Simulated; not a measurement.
What does this script print? It uses the program's Python interface.

`yaml_run_krb2irf6.py`:
```python
"""KRb2IrF6 from YAML text."""

import dft

INPUT = """
crystal:
  lattice:
    - [0.0, 4.562068, 4.562068]
    - [4.562068, 0.0, 4.562068]
    - [4.562068, 4.562068, 0.0]
  atoms:
    - { symbol: K, position: [0.5, 0.5, 0.5] }
    - { symbol: Rb, position: [0.75, 0.75, 0.75] }
    - { symbol: Rb, position: [0.25, 0.25, 0.25] }
    - { symbol: Ir, position: [0.0, 0.0, 0.0] }
    - { symbol: F, position: [0.776635, 0.223365, 0.223365] }
    - { symbol: F, position: [0.223365, 0.223365, 0.776635] }
    - { symbol: F, position: [0.223365, 0.776635, 0.776635] }
    - { symbol: F, position: [0.223365, 0.776635, 0.223365] }
    - { symbol: F, position: [0.776635, 0.223365, 0.776635] }
    - { symbol: F, position: [0.776635, 0.776635, 0.223365] }
kpoints:
  mp_grid: { grid: [5, 5, 5] }
hamiltonian:
  xc: r2scan
scf:
  occupations: { method: cold, width: 0.05 }
basis:
  ecutwfc: "600 eV"
output:
  stress: true
  eigenvalues: true
"""


def main() -> None:
    result = dft.Session.from_yaml(INPUT).plan(threads=1).execute()
    report = result.report

    for key in ("converged", "n_iterations", "n_electrons", "n_kpoints", "n_pw", "n_symmetry_ops", "free_energy_ev", "fermi_energy_ev"):
        print(f"{key:18s} {report[key]}")

    fermi = report["fermi_energy_ev"]
    print("levels less the Fermi level (eV) at the first k-points (first spin channel where there are two)")
    for k, levels in list(zip(report["kpoints_frac"], report["eigenvalues_ev"]))[:6]:
        print("k = ({:.3f}, {:.3f}, {:.3f})".format(*k))
        print("   ", " ".join(f"{e - fermi:.3f}" for e in levels))

    gap = None if "band_edges_ev" not in report else report["band_edges_ev"][1] - report["band_edges_ev"][0]
    print("gap on the k mesh:", "withheld (metal, or smearing too wide to tell)" if gap is None else f"{gap:.3f} eV")
    print("lowest empty less highest filled band, by band count:", round(report["gap_by_band_count_ev"], 3), "eV")

    print("doubts on the final state:", report["published_state_doubts"] or "none")
    print("warnings:", sorted({n["data"]["kind"] for n in result.notices if n["data"].get("severity") in ("warning", "doubt")}) or "none")

    used = report["setup"]
    print("cutoffs (eV):", used["ecut_ev"], used["ecutrho_ev"], " FFT grid:", used["fft_dense"])
    print("cell volume {:.3f} A^3, {} symmetry operations".format(used["cell_volume_ang3"], used["n_sym_ops"]))


if __name__ == "__main__":
    main()
```

```console
$ python yaml_run_krb2irf6.py
converged          True
n_iterations       7
n_electrons        86.0
n_kpoints          10
n_pw               6375
n_symmetry_ops     48
free_energy_ev     -24913.44045286862
fermi_energy_ev    6.370688990170902
levels less the Fermi level (eV) at the first k-points (first spin channel where there are two)
k = (0.000, 0.000, 0.000)
    -95.139 -51.404 -51.404 -51.404 -31.432 -28.761 -28.735 -25.965 -25.743 -25.743 -25.659 -25.659 -25.659 -14.230 -14.230 -14.230 -12.386 -12.386 -12.386 -12.244 -12.244 -12.244 -8.107 -7.921 -7.921 -7.014 -7.014 -7.014 -6.507 -6.507 -6.507 -5.683 -5.683 -5.683 -5.601 -5.601 -5.601 -5.262 -5.262 -5.262 -1.652 -1.652 -1.652 1.594 1.594 1.844 4.800 4.800 5.392 5.392 5.392 6.321
k = (0.000, 0.000, 0.200)
    -95.139 -51.404 -51.404 -51.404 -31.432 -28.757 -28.736 -25.978 -25.751 -25.751 -25.652 -25.652 -25.650 -14.236 -14.234 -14.234 -12.366 -12.366 -12.346 -12.251 -12.251 -12.241 -8.015 -7.862 -7.862 -7.050 -7.004 -7.004 -6.600 -6.548 -6.548 -5.733 -5.733 -5.732 -5.661 -5.631 -5.631 -5.298 -5.298 -5.286 -1.635 -1.628 -1.628 1.638 1.638 2.244 4.997 4.997 5.269 5.595 5.595 6.064
k = (0.000, 0.000, 0.400)
    -95.139 -51.404 -51.404 -51.404 -31.432 -28.749 -28.741 -25.998 -25.761 -25.761 -25.641 -25.641 -25.637 -14.245 -14.241 -14.241 -12.320 -12.320 -12.276 -12.276 -12.275 -12.240 -7.835 -7.752 -7.752 -7.102 -6.988 -6.988 -6.781 -6.632 -6.632 -5.944 -5.823 -5.823 -5.663 -5.663 -5.616 -5.359 -5.359 -5.333 -1.608 -1.590 -1.590 1.709 1.709 3.240 4.497 5.513 5.513 5.967 5.967 6.018
k = (0.000, 0.200, 0.200)
    -95.139 -51.404 -51.404 -51.404 -31.432 -28.756 -28.736 -25.979 -25.755 -25.743 -25.660 -25.660 -25.638 -14.242 -14.230 -14.230 -12.366 -12.366 -12.323 -12.265 -12.239 -12.239 -8.058 -7.922 -7.767 -7.089 -6.991 -6.991 -6.671 -6.511 -6.511 -5.765 -5.716 -5.711 -5.711 -5.628 -5.628 -5.328 -5.328 -5.264 -1.660 -1.607 -1.607 1.608 1.627 2.385 5.000 5.033 5.320 5.652 5.652 5.777
k = (0.000, 0.200, 0.400)
    -95.139 -51.404 -51.404 -51.404 -31.432 -28.751 -28.740 -25.991 -25.757 -25.750 -25.653 -25.652 -25.638 -14.240 -14.234 -14.234 -12.337 -12.333 -12.287 -12.261 -12.247 -12.234 -7.969 -7.862 -7.776 -7.132 -6.995 -6.975 -6.686 -6.570 -6.552 -5.877 -5.798 -5.752 -5.685 -5.669 -5.662 -5.393 -5.387 -5.295 -1.641 -1.577 -1.573 1.617 1.656 3.154 4.914 5.302 5.322 5.506 5.981 6.102
k = (0.000, 0.200, -0.400)
    -95.139 -51.404 -51.404 -51.404 -31.432 -28.746 -28.744 -25.998 -25.761 -25.753 -25.651 -25.642 -25.639 -14.243 -14.240 -14.231 -12.320 -12.302 -12.286 -12.282 -12.244 -12.227 -7.918 -7.804 -7.752 -7.100 -7.035 -6.981 -6.741 -6.632 -6.554 -5.904 -5.818 -5.805 -5.710 -5.686 -5.649 -5.398 -5.380 -5.347 -1.602 -1.583 -1.572 1.609 1.715 3.823 4.341 5.339 5.506 5.758 5.954 6.221
gap on the k mesh: 3.018 eV
lowest empty less highest filled band, by band count: 3.018 eV
doubts on the final state: none
warnings: none
cutoffs (eV): 600.0 2400.0  FFT grid: [54, 54, 54]
cell volume 189.896 A^3, 48 symmetry operations
```

Absolute energies stand on the zero of these potentials, so only differences at equal settings mean something. A total without «per atom» is that of the cell as typed. The run is spin-unpolarised. Along an axis with an odd division the mesh misses the point at one half; a gap read on a finite mesh is an upper bound on this functional's gap. Semilocal gaps usually lie well under measured ones. The computed bands are complete only to about 5.8 eV above the Fermi level. The structure comes from a database of computed cells and needn't be a stable or known phase. Levels are Kohn-Sham eigenvalues on this mesh, without spin-orbit coupling. Wall time of the script: 20 s on 1 thread of Arm Neoverse V1 (shared host), peak memory 1.2 GiB.
